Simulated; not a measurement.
# YIr2: candidate structures

Aim: relax 2 candidate structures of YIr2 by the same steps and rank them by energy.

Program: an electronic-structure code. Level of theory: DFT PBE, scalar-relativistic, plane waves, PAW. These are calculated values, not measurements.

## Step 1: The structure to begin with

The structure is cubic, space group Fd-3m (No. 227). The conventional cell has a = 7.524 Å, b = 7.524 Å, c = 7.524 Å, α = 90.00°, β = 90.00°, γ = 90.00°. Y (site symmetry -43m) has 12 Ir at 3.12 Å and 4 Y at 3.26 Å as nearest neighbours. Around Ir (site symmetry -3m) lie 6 Ir at 2.66 Å.

Structure file:

```cif
data_structure
_symmetry_space_group_name_H-M 'P 1'
_symmetry_Int_Tables_number 1
_cell_length_a 5.3203
_cell_length_b 5.3203
_cell_length_c 5.3203
_cell_angle_alpha 60.000
_cell_angle_beta 60.000
_cell_angle_gamma 60.000
_cell_volume 106.48
loop_
_atom_site_label
_atom_site_type_symbol
_atom_site_fract_x
_atom_site_fract_y
_atom_site_fract_z
_atom_site_occupancy
Y1 Y 0.50000 0.50000 0.50000 1
Y2 Y 0.75000 0.75000 0.75000 1
Ir1 Ir 0.12500 0.12500 0.12500 1
Ir2 Ir 0.62500 0.12500 0.12500 1
Ir3 Ir 0.12500 0.12500 0.62500 1
Ir4 Ir 0.12500 0.62500 0.12500 1
```

This is candidate A: structure reported for this formula (Fd-3m, No. 227).

## Step 2: A first look at the start (candidate A)

The input, input.yaml:

```yaml
crystal:
  lattice:
    - [0.0, 3.762, 3.762]
    - [3.762, 0.0, 3.762]
    - [3.762, 3.762, 0.0]
  atoms:
    - { symbol: "Y", position: [0.5, 0.5, 0.5] }
    - { symbol: "Y", position: [0.75, 0.75, 0.75] }
    - { symbol: Ir, position: [0.125, 0.125, 0.125] }
    - { symbol: Ir, position: [0.625, 0.125, 0.125] }
    - { symbol: Ir, position: [0.125, 0.125, 0.625] }
    - { symbol: Ir, position: [0.125, 0.625, 0.125] }
basis:
  ecutwfc: 420
kpoints:
  mp_grid: { grid: [4, 4, 4] }
hamiltonian:
  xc: pbe
scf:
  occupations: { method: gaussian, width: 0.1 }
  lower_state_search: "off"
output:
  forces: true
  stress: true
  eigenvalues: true
```

Started as:

```bash
> dft run input.yaml --threads 1 --pin off --max-ram 2560MiB --backend cpu --events-out ev --progress --plain --runs-dir out
```

Log, shortened:

```text
Warning: RAYON_NUM_THREADS=1 ignored (pool sized by the plan → 1); use --threads N
[...]
Pseudopotentials: kind: paw
Pseudopotential: Y, paw, valence charge 11, recommended cutoff 420 eV (normal), Y.paw
Pseudopotential: Ir, paw, valence charge 17, recommended cutoff 420 eV (normal), Ir.paw
Functional definition: PBE
[...]
Crystal: 6 atoms, lattice volume = 106.484 Å³
Basis set: ecut = 420 eV, 2085 PW (Γ), exchange–correlation on 72×72×72 points (8 copies of the dense FFT grid, shifted against one another)
Bands: 54, of which v1, the nominal top of the filled ones, is band 45 counted from 1 (44 counted from 0)
Symmetry: 48 space group operations
Space group: Fd-3m (ITA 227), of the structure as read, at distance tolerance 4.7e-5 Å
[...]
SCF converged after 6 iterations
Free energy (F): -55443.340508 eV
[...]
E sigma→0 (E₀):  -55443.325692 eV
Entropy (-TS):   -0.029633 eV (-4.939 meV/atom)
Fermi energy:    19.357767 eV
[...]
--- Forces (eV/Å), atoms counted from 1 ---
  atom   1  Y     -0.00000000     0.00000000     0.00000000
  atom   2  Y     -0.00000000    -0.00000000    -0.00000000
  atom   3  Ir     0.00000000    -0.00000000    -0.00000000
  atom   4  Ir     0.00000000    -0.00000000    -0.00000000
  atom   5  Ir     0.00000000     0.00000000     0.00000000
  atom   6  Ir     0.00000000     0.00000000     0.00000000
[...]
--- Stress (GPa, compression-positive) ---
        4.789019       0.000000       0.000000
        0.000000       4.789019       0.000000
        0.000000       0.000000       4.789019
  P = ⅓ Tr σ = 4.7890 GPa (47.890 kbar)
--- Band table (eV; the first three rows and the last of 8) ---
[...]
```

Wall time 1.4 s (1 thread of Intel Xeon 6975P-C (Granite Rapids), shared host); peak memory 0.4 GiB.

The probe gives pressure 4.8 GPa, largest force 0.00 eV/Å, gap on this mesh none (metal). With stress or forces this large, a rough relaxation on a coarse mesh goes ahead of the careful one.

## Step 3: Rough relaxation on the coarse mesh (candidate A)

Edit input.yaml of step 2 so:

```diff
@@ -25 +25,6 @@
   eigenvalues: true
+relax:
+  adjacent_minimum: "off"
+  f_tol: 0.04
+  max_steps: 70
+  cell: { stress_tol: 0.4 }
```

Started as:

```bash
> dft run input.yaml --threads 1 --pin off --max-ram 2560MiB --backend cpu --events-out ev --progress --plain --runs-dir out
```

Log:

```text
Warning: RAYON_NUM_THREADS=1 ignored (pool sized by the plan → 1); use --threads N
Engine: dft, x86_64-unknown-linux-gnu
[... 4 set-up lines as earlier in the session ...]
  parameter kappa = 0.804
  parameter beta = 0.06672455060314922
  exchange = pbe_x(kappa = kappa, mu = beta*pi^2/3)
  correlation = pbe_c(beta = beta)
Crystal: 6 atoms, lattice volume = 106.484 Å³
Basis set: ecut = 420 eV, 2085 PW (Γ), exchange–correlation on 72×72×72 points (8 copies of the dense FFT grid, shifted against one another)
Bands: 54, of which v1, the nominal top of the filled ones, is band 45 counted from 1 (44 counted from 0)
[... 2 set-up lines as earlier in the session ...]
k-points: 8 of 64
Non-local potential: Y, projectors of the file, l = 0: 3, l = 1: 2, l = 2: 2, l = 3: 1
Non-local potential: Ir, projectors of the file, l = 0: 3, l = 1: 2, l = 2: 2, l = 3: 1
PAW form: soft (Blöchl's): semilocal exchange-correlation on the pseudo side does not see the compensation charge
PAW one-centre angular grid: Y, 590 points (default); XC on 64 Gauss nodes
PAW one-centre angular grid: Ir, 590 points (default); XC on 64 Gauss nodes
Initial density: superposition of atomic densities (neutral atoms: chi_scale 0, normalization atom), corrected by the library's trained network
Initial wavefunctions: pseudopotential atomic-orbital guess
Functional: x = pbe(κ = 0.804, μ = 0.2195149727645171), c = pbe(β = 0.06672455060314922)
SCF iter   1: F=—  HF=-55443.339401 eV  |F-HF|=—  |Δ(HF+E_count)|=         —  Δρ=3.79e-3  dr2=1.97e-2  ethr=1.77e-3  ⟨swp⟩=4.8  Hψ=1400  notcnv=0
preconditioner: auto → Kerker (q_TF=auto, 2.653 Å⁻¹)  [metal: Δε(μ)=0.052 eV  Ē_g=9.526 eV  σ=0.100 eV  W_gap=0.29  n_scr=26 (ndim 8)  ℏωp=26.4 eV  f_vac=0.000  D(μ)=6.08/eV (n_scr^D=58)]
SCF iter   2: F=—  HF=-55443.340455 eV  |F-HF|=—  |Δ(HF+E_count)|=   1.05e-3  Δρ=2.00e-3  dr2=5.19e-3  ethr=2.19e-5  ⟨swp⟩=1.8  Hψ=542  notcnv=0
SCF iter   3: F=—  HF=-55443.340531 eV  |F-HF|=—  |Δ(HF+E_count)|=   7.56e-5  Δρ=2.83e-4  dr2=6.31e-5  ethr=5.77e-6  ⟨swp⟩=2.0  Hψ=542  notcnv=0
SCF iter   4: F=—  HF=-55443.340510 eV  |F-HF|=—  |Δ(HF+E_count)|=   2.12e-5  Δρ=9.52e-5  dr2=1.19e-5  ethr=7.02e-8  ⟨swp⟩=2.4  Hψ=707  notcnv=0
SCF iter   5: F=—  HF=-55443.340508 eV  |F-HF|=—  |Δ(HF+E_count)|=   1.29e-6  Δρ=2.07e-5  dr2=3.85e-7  ethr=1.32e-8  ⟨swp⟩=2.1  Hψ=586  notcnv=0
SCF iter   6: F=-55443.340508 eV  HF=-55443.340508 eV  |F-HF|=7.02e-9  |Δ(HF+E_count)|=   8.87e-8  Δρ=4.27e-6  dr2=2.78e-8  ethr=1.11e-10  ⟨swp⟩=7.9  Hψ=1575  notcnv=0
SCF 1 converged in 6 iterations: F = -55443.340508 eV  dr2 = 2.78e-8
relax step   1: F+E_penalty+E_count = -55443.34050841 eV  Δ(F+E_penalty+E_count) = +0.000e0 eV  max|allowed force component| = 1.041e-17 eV/Å  Δτ_max = 0.0000 Å  P = +4.789 GPa  Ω = 106.484 Å³  (6 SCF iters, dr2 threshold 1.00e-7 eV, accepted)
Crystal: 6 atoms, lattice volume = 113.747 Å³
Basis set: ecut = 420 eV, 2229 PW (Γ), exchange–correlation on 72×72×72 points (8 copies of the dense FFT grid, shifted against one another)
Initial density: handed on by an earlier stage of this run
Initial wavefunctions: those handed on with the density
iter 1 solved again at ethr=3.77e-4 eV; its pass at ethr=3.10e-3 eV (dr2=3.39e-1 eV) is discarded
SCF iter   1: F=—  HF=-55443.306910 eV  |F-HF|=—  |Δ(HF+E_count)|=         —  Δρ=1.07e-2  dr2=3.42e-1  ethr=3.77e-4  ⟨swp⟩=1.0  Hψ=1806  notcnv=0
preconditioner: auto → Resta (q_TF=auto, 2.624 Å⁻¹)  ε∞=8.6  [insulator: Δε(μ)=0.143 eV  Ē_g=9.258 eV  σ=0.100 eV  W_gap=0.55  n_scr=26 (ndim 8)  ℏωp=25.6 eV  f_vac=0.000  D(μ)=4.67/eV (n_scr^D=50)  ε∞_Penn≈8.6]
SCF iter   2: F=—  HF=-55443.266350 eV  |F-HF|=—  |Δ(HF+E_count)|=   4.06e-2  Δρ=4.68e-3  dr2=7.58e-2  ethr=3.77e-4  ⟨swp⟩=1.0  Hψ=432  notcnv=0
preconditioner: auto → Kerker (q_TF=auto, 2.624 Å⁻¹)  [metal: Δε(μ)=0.085 eV  Ē_g=9.245 eV  σ=0.100 eV  W_gap=0.40  n_scr=26 (ndim 8)  ℏωp=25.6 eV  f_vac=0.000  D(μ)=5.17/eV (n_scr^D=58)]
SCF iter   3: F=—  HF=-55443.255785 eV  |F-HF|=—  |Δ(HF+E_count)|=   1.06e-2  Δρ=9.59e-4  dr2=1.07e-3  ethr=8.42e-5  ⟨swp⟩=2.0  Hψ=512  notcnv=0
SCF iter   4: F=—  HF=-55443.255561 eV  |F-HF|=—  |Δ(HF+E_count)|=   2.24e-4  Δρ=3.26e-4  dr2=3.16e-4  ethr=1.19e-6  ⟨swp⟩=2.9  Hψ=819  notcnv=0
SCF iter   5: F=—  HF=-55443.255552 eV  |F-HF|=—  |Δ(HF+E_count)|=   9.22e-6  Δρ=1.42e-4  dr2=5.74e-5  ethr=3.52e-7  ⟨swp⟩=2.0  Hψ=572  notcnv=0
SCF iter   6: F=—  HF=-55443.255545 eV  |F-HF|=—  |Δ(HF+E_count)|=   7.16e-6  Δρ=3.02e-5  dr2=2.37e-6  ethr=6.38e-8  ⟨swp⟩=1.4  Hψ=440  notcnv=0
SCF iter   7: F=-55443.255544 eV  HF=-55443.255544 eV  |F-HF|=6.55e-9  |Δ(HF+E_count)|=   3.06e-7  Δρ=2.60e-6  dr2=1.38e-8  ethr=6.67e-10  ⟨swp⟩=5.4  Hψ=1425  notcnv=0
SCF 2 converged in 7 iterations: F = -55443.255544 eV  dr2 = 1.38e-8
relax step   2: F+E_penalty+E_count = -55443.25554446 eV  Δ(F+E_penalty+E_count) = +8.496e-2 eV  max|allowed force component| = 2.544e-17 eV/Å  Δτ_max = 0.0000 Å  P = -7.662 GPa  Ω = 113.747 Å³  energy of the carried Pulay correction = -2.160e-3 eV  (7 SCF iters, dr2 threshold 6.00e-7 eV, rejected (line search))
Crystal: 6 atoms, lattice volume = 109.166 Å³
Basis set: ecut = 420 eV, 2109 PW (Γ), exchange–correlation on 72×72×72 points (8 copies of the dense FFT grid, shifted against one another)
iter 1 solved again at ethr=1.59e-4 eV; its pass at ethr=3.10e-3 eV (dr2=1.43e-1 eV) is discarded
SCF iter   1: F=—  HF=-55443.395279 eV  |F-HF|=—  |Δ(HF+E_count)|=         —  Δρ=7.07e-3  dr2=1.44e-1  ethr=1.59e-4  ⟨swp⟩=1.0  Hψ=1850  notcnv=0
preconditioner: auto → Kerker (q_TF=auto, 2.642 Å⁻¹)  [metal: Δε(μ)=0.064 eV  Ē_g=9.404 eV  σ=0.100 eV  W_gap=0.34  n_scr=26 (ndim 8)  ℏωp=26.1 eV  f_vac=0.000  D(μ)=6.16/eV (n_scr^D=58)]
SCF iter   2: F=—  HF=-55443.381329 eV  |F-HF|=—  |Δ(HF+E_count)|=   1.39e-2  Δρ=3.51e-3  dr2=4.09e-2  ethr=1.59e-4  ⟨swp⟩=1.0  Hψ=432  notcnv=0
SCF iter   3: F=—  HF=-55443.375945 eV  |F-HF|=—  |Δ(HF+E_count)|=   5.38e-3  Δρ=6.03e-4  dr2=8.24e-4  ethr=4.54e-5  ⟨swp⟩=1.8  Hψ=456  notcnv=0
SCF iter   4: F=—  HF=-55443.375751 eV  |F-HF|=—  |Δ(HF+E_count)|=   1.94e-4  Δρ=1.26e-4  dr2=2.28e-5  ethr=9.15e-7  ⟨swp⟩=2.0  Hψ=597  notcnv=0
SCF iter   5: F=—  HF=-55443.375730 eV  |F-HF|=—  |Δ(HF+E_count)|=   2.10e-5  Δρ=3.11e-5  dr2=1.27e-6  ethr=2.53e-8  ⟨swp⟩=2.2  Hψ=589  notcnv=0
SCF iter   6: F=—  HF=-55443.375740 eV  |F-HF|=—  |Δ(HF+E_count)|=   9.30e-6  Δρ=4.71e-6  dr2=2.56e-8  ethr=1.41e-9  ⟨swp⟩=2.2  Hψ=599  notcnv=0
SCF iter   7: F=-55443.375740 eV  HF=-55443.375740 eV  |F-HF|=1.38e-10  |Δ(HF+E_count)|=   1.21e-9  Δρ=7.05e-7  dr2=5.08e-10  ethr=4.27e-12  ⟨swp⟩=5.0  Hψ=1521  notcnv=0
SCF 3 converged in 7 iterations: F = -55443.375740 eV  dr2 = 5.08e-10
relax step   3: F+E_penalty+E_count = -55443.37573961 eV  Δ(F+E_penalty+E_count) = -3.523e-2 eV  max|allowed force component| = 1.311e-17 eV/Å  Δτ_max = 0.0000 Å  P = -0.361 GPa  Ω = 109.166 Å³  energy of the carried Pulay correction = -8.143e-4 eV  (7 SCF iters, accepted)
Initial wavefunctions: pseudopotential atomic-orbital guess (no wavefunctions were taken with the density)
iter 1 solved again at ethr=1.25e-7 eV; its pass at ethr=3.10e-3 eV (dr2=1.12e-4 eV) is discarded
SCF iter   1: F=—  HF=-55443.376383 eV  |F-HF|=—  |Δ(HF+E_count)|=         —  Δρ=1.52e-4  dr2=1.08e-6  ethr=1.25e-7  ⟨swp⟩=3.0  Hψ=2351  notcnv=0
preconditioner: auto → Kerker (q_TF=auto, 2.642 Å⁻¹)  [metal: Δε(μ)=0.059 eV  Ē_g=9.419 eV  σ=0.100 eV  W_gap=0.31  n_scr=26 (ndim 8)  ℏωp=26.1 eV  f_vac=0.000  D(μ)=5.90/eV (n_scr^D=58)]
SCF iter   2: F=—  HF=-55443.376444 eV  |F-HF|=—  |Δ(HF+E_count)|=   6.10e-5  Δρ=7.75e-5  dr2=2.76e-7  ethr=1.19e-9  ⟨swp⟩=2.2  Hψ=626  notcnv=0
iter 3 did not close the SCF: its close was put off for the readings that it lacked (scf_convergence_deferred on its scf_iter line)
SCF iter   3: F=-55443.376463 eV  HF=-55443.376463 eV  |F-HF|=2.31e-9  |Δ(HF+E_count)|=   1.91e-5  Δρ=1.60e-6  dr2=1.43e-9  ethr=3.06e-10  ⟨swp⟩=3.0  Hψ=796  notcnv=0
iter 4 did not close the SCF: its close was put off for the readings that it lacked (scf_convergence_deferred on its scf_iter line)
SCF iter   4: F=-55443.376463 eV  HF=-55443.376463 eV  |F-HF|=1.75e-10  |Δ(HF+E_count)|=   3.10e-9  Δρ=4.93e-7  dr2=3.31e-10  ethr=1.59e-12  ⟨swp⟩=1.0  Hψ=432  notcnv=0
iter 5 did not close the SCF: its close was put off for the readings that it lacked (scf_convergence_deferred on its scf_iter line)
SCF iter   5: F=-55443.376463 eV  HF=-55443.376463 eV  |F-HF|=1.46e-11  |Δ(HF+E_count)|=  1.46e-11  Δρ=5.48e-8  dr2=3.67e-12  ethr=1.00e-12  ⟨swp⟩=1.0  Hψ=432  notcnv=0
SCF iter   6: F=-55443.376463 eV  HF=-55443.376463 eV  |F-HF|=7.28e-12  |Δ(HF+E_count)|=  1.46e-11  Δρ=1.18e-8  dr2=1.53e-13  ethr=1.00e-12  ⟨swp⟩=1.0  Hψ=896  notcnv=0
SCF 4 converged in 6 iterations: F = -55443.376463 eV  dr2 = 1.53e-13
relax step   4: F+E_penalty+E_count = -55443.37646291 eV  Δ(F+E_penalty+E_count) = -7.233e-4 eV  max|allowed force component| = 1.542e-17 eV/Å  Δτ_max = 0.0000 Å  P = -0.373 GPa  Ω = 109.166 Å³  stress off target by 3.73e-1 GPa  SCF on the basis re-selected at this cell (its energy is not comparable with the rows above)  (6 SCF iters)
basis re-selected at this cell: Δ(F+E_penalty+E_count) = -7.233e-4 eV, ΔP = -0.012 GPa vs the last step (what re-selecting the basis moved, of the pressure what is left beyond the Pulay correction that the steps carried, after the strain that the cell walked since its last selection, with what the two solves' SCF thresholds leave and, on support functions, any second-order correction that the steps lacked; it is no measure of the basis error at this ecutwfc). This SCF's stress stands 3.73e-1 GPa from its target on what of the cell is left free (relax.cell.stress_tol is 4.00e-1 GPa) and its largest allowed force component is 1.54e-17 eV/Å (relax.f_tol is 4.00e-2 eV/Å): within both
SCF converged after 6 iterations
Free energy (F): -55443.376463 eV
Harris-Foulkes:  -55443.376463 eV  (|F-HF|=7.28e-12)
Internal energy: -55443.346944 eV  (E = F + TS)
E sigma→0 (E₀):  -55443.361703 eV
Entropy (-TS):   -0.029519 eV (-4.920 meV/atom)
Fermi energy:    18.788598 eV
--- Per-component energies (eV) ---
  E_band       = -782.687654
  E_kinetic    = 3102.962749
  E_local      = -7200.744698  (includes V_loc(G=0)·N_el)
  E_nonlocal   = 392.264868
  E_hartree    = 2779.525825
  E_xc         = -1420.661676
  E_vxc        = -1601.249518  (∫ρ·V_xc dr)
  E_paw        = -42544.743082  (= ΣΔE_a)
  E_vpaw       = -1034.972971  (= ΣTr[D̂ρ^β])
  E_aug_tail   = 0.000263  (compensation charges beyond the density's cutoff)
  E_ewald      = -10551.951193
  E_smearing   = -0.029519  (= −TS)
  E_closure    = 0.000000  (closes the sum)
  Σ components = -55443.376463   (vs F -55443.376463, Δ=0.00e0)
--- Forces (eV/Å), atoms counted from 1 ---
  atom   1  Y      0.00000000     0.00000000     0.00000000
  atom   2  Y     -0.00000000     0.00000000    -0.00000000
  atom   3  Ir     0.00000000    -0.00000000    -0.00000000
  atom   4  Ir     0.00000000     0.00000000     0.00000000
  atom   5  Ir     0.00000000    -0.00000000     0.00000000
  atom   6  Ir     0.00000000    -0.00000000    -0.00000000
  max |Σ_I F_I| component: 8.67e-18 eV/Å
--- Stress (GPa, compression-positive) ---
       -0.373493       0.000000       0.000000
        0.000000      -0.373493      -0.000000
        0.000000      -0.000000      -0.373493
  P = ⅓ Tr σ = -0.3735 GPa (-3.735 kbar)
--- Band table (eV; the first three rows and the last of 8) ---
  k-point 0: bands = ["-73.1554", "-73.1031", "-73.1031", "-73.1031", "-30.6653", "-30.2010", "-30.2010", "-30.2010", "-30.0173", "-30.0173", "-29.8023", "-29.8023", "-29.8023", "-29.7598", "-29.7598", "-29.7598", "-23.5230", "-23.3953", "-3.7140", "-3.7140", "-3.7140", "-3.3578", "-3.3578", "-3.3578", "9.9898", "12.5897", "13.0926", "13.0926", "13.0926", "14.5121", "14.5121", "14.8339", "14.8339", "14.8339", "17.8253", "17.8253", "17.8253", "18.1144", "18.1144", "18.1433", "18.1433", "18.1433", "18.1594", "18.1594", "18.7942", "18.7942", "18.7942", "19.8685", "20.9714", "20.9714", "20.9714", "21.5188", "21.5188", "21.5188"]
  k-point 1: bands = ["-73.1499", "-73.1086", "-73.1031", "-73.1031", "-30.6011", "-30.1952", "-30.1751", "-30.1751", "-29.9989", "-29.9989", "-29.8788", "-29.8275", "-29.8275", "-29.7807", "-29.7807", "-29.7598", "-23.5083", "-23.4088", "-3.7281", "-3.7281", "-3.7088", "-3.3740", "-3.3405", "-3.3405", "10.6016", "13.0165", "13.3754", "13.4032", "13.4032", "14.4971", "14.7265", "14.7265", "15.0328", "15.0328", "16.7708", "17.0715", "17.0715", "17.1259", "17.1259", "17.4705", "18.0781", "18.0892", "18.0892", "18.5451", "18.5451", "19.2432", "19.4906", "19.4906", "20.6450", "20.6450", "20.9710", "21.5339", "21.5339", "22.3776"]
  k-point 2: bands = ["-73.1424", "-73.1162", "-73.1031", "-73.1031", "-30.5232", "-30.1795", "-30.1493", "-30.1493", "-29.9792", "-29.9344", "-29.9344", "-29.9138", "-29.9138", "-29.7865", "-29.7865", "-29.7598", "-23.4883", "-23.4276", "-3.7408", "-3.7408", "-3.7265", "-3.3651", "-3.3248", "-3.3248", "11.4138", "13.7289", "13.7289", "13.7838", "13.8030", "14.1946", "15.2141", "15.2141", "15.5120", "15.6190", "15.7381", "15.7381", "15.8699", "15.8699", "16.3642", "16.3642", "17.9889", "17.9889", "18.0150", "18.4908", "18.4908", "19.8774", "19.8774", "19.8791", "20.3894", "20.3894", "20.9706", "21.7741", "21.8055", "21.8055"]
  k-point 7: bands = ["-73.1293", "-73.1293", "-73.1031", "-73.1031", "-30.3650", "-30.3650", "-30.0829", "-30.0829", "-29.9790", "-29.9790", "-29.9300", "-29.9300", "-29.8355", "-29.8355", "-29.8159", "-29.8159", "-23.4576", "-23.4576", "-3.7925", "-3.7925", "-3.5371", "-3.5371", "-3.2820", "-3.2820", "12.7356", "12.7356", "14.2565", "14.2565", "14.6710", "14.6710", "14.7226", "14.7226", "15.2869", "15.2869", "15.6265", "15.6265", "16.1122", "16.1122", "16.3660", "16.3660", "17.2730", "17.2730", "17.4261", "17.4261", "18.8009", "18.8009", "19.7255", "19.7255", "21.0850", "21.0850", "21.3335", "21.3335", "22.7592", "22.7592"]
--- Relaxed structure (3 steps of the walk, 2 accepted, 1 SCFs on fresh bases) ---
  F+E_penalty+E_count = -55443.37646291 eV   max|allowed force component| = 1.542e-17 eV/Å   (the final SCF, on the basis selected at the relaxed cell)
  cell:  # Å, volume = 109.1655 Å³
    - [0.0, 3.7933113639375486, 3.7933113639375486]
    - [3.7933113639375486, 3.327914858984932e-34, 3.7933113639375486]
    - [3.7933113639375486, 3.7933113639375486, 2.3168019712072133e-34]
  atoms:
    - { symbol: Y, position: [0.5, 0.5, 0.5] }
    - { symbol: Y, position: [0.7499999999999999, 0.7499999999999999, 0.7499999999999999] }
    - { symbol: Ir, position: [0.125, 0.125, 0.125] }
    - { symbol: Ir, position: [0.6249999999999999, 0.125, 0.125] }
    - { symbol: Ir, position: [0.125, 0.125, 0.6249999999999999] }
    - { symbol: Ir, position: [0.125, 0.6249999999999999, 0.125] }
```

Run time: 5.7 s. Hardware: 1 thread of Intel Xeon 6975P-C (Granite Rapids), shared host; peak memory 0.42 GiB.

The steps of the relaxation:

| step | energy from step 1 (eV/cell) | largest force component (eV/Å) | pressure (GPa) | volume (Å³) |
| --- | --- | --- | --- | --- |
| 1 | 0.0000 | 0.0000 | 4.79 | 106.48 |
| 2 | 0.0850 | 0.0000 | -7.66 | 113.75 |
| 3 | -0.0352 | 0.0000 | -0.36 | 109.17 |
| 4 | -0.0360 | 0.0000 | -0.37 | 109.17 |

Step 1 is the start. Step 4 repeats the geometry before it on a plane-wave basis chosen anew for that cell, so its energy need not be comparable with the rows above. Step 2 was tried and not accepted.

Lengths and angles in the start's conventional setting:

|  | before | after | change |
| --- | --- | --- | --- |
| a (Å) | 7.524 | 7.587 | +0.8 % |
| b (Å) | 7.524 | 7.587 | +0.8 % |
| c (Å) | 7.524 | 7.587 | +0.8 % |
| volume (Å³/atom) | 17.75 | 18.19 | +2.5 % |
| shortest distance (Å) | 2.660 | 2.682 | +0.8 % |
| space group (0.01 Å) | Fd-3m | Fd-3m | same |

Forces and stress were held to the start's 48 operations: a distortion of lower symmetry was not tested.

(Part 1 of 4 ends here.)
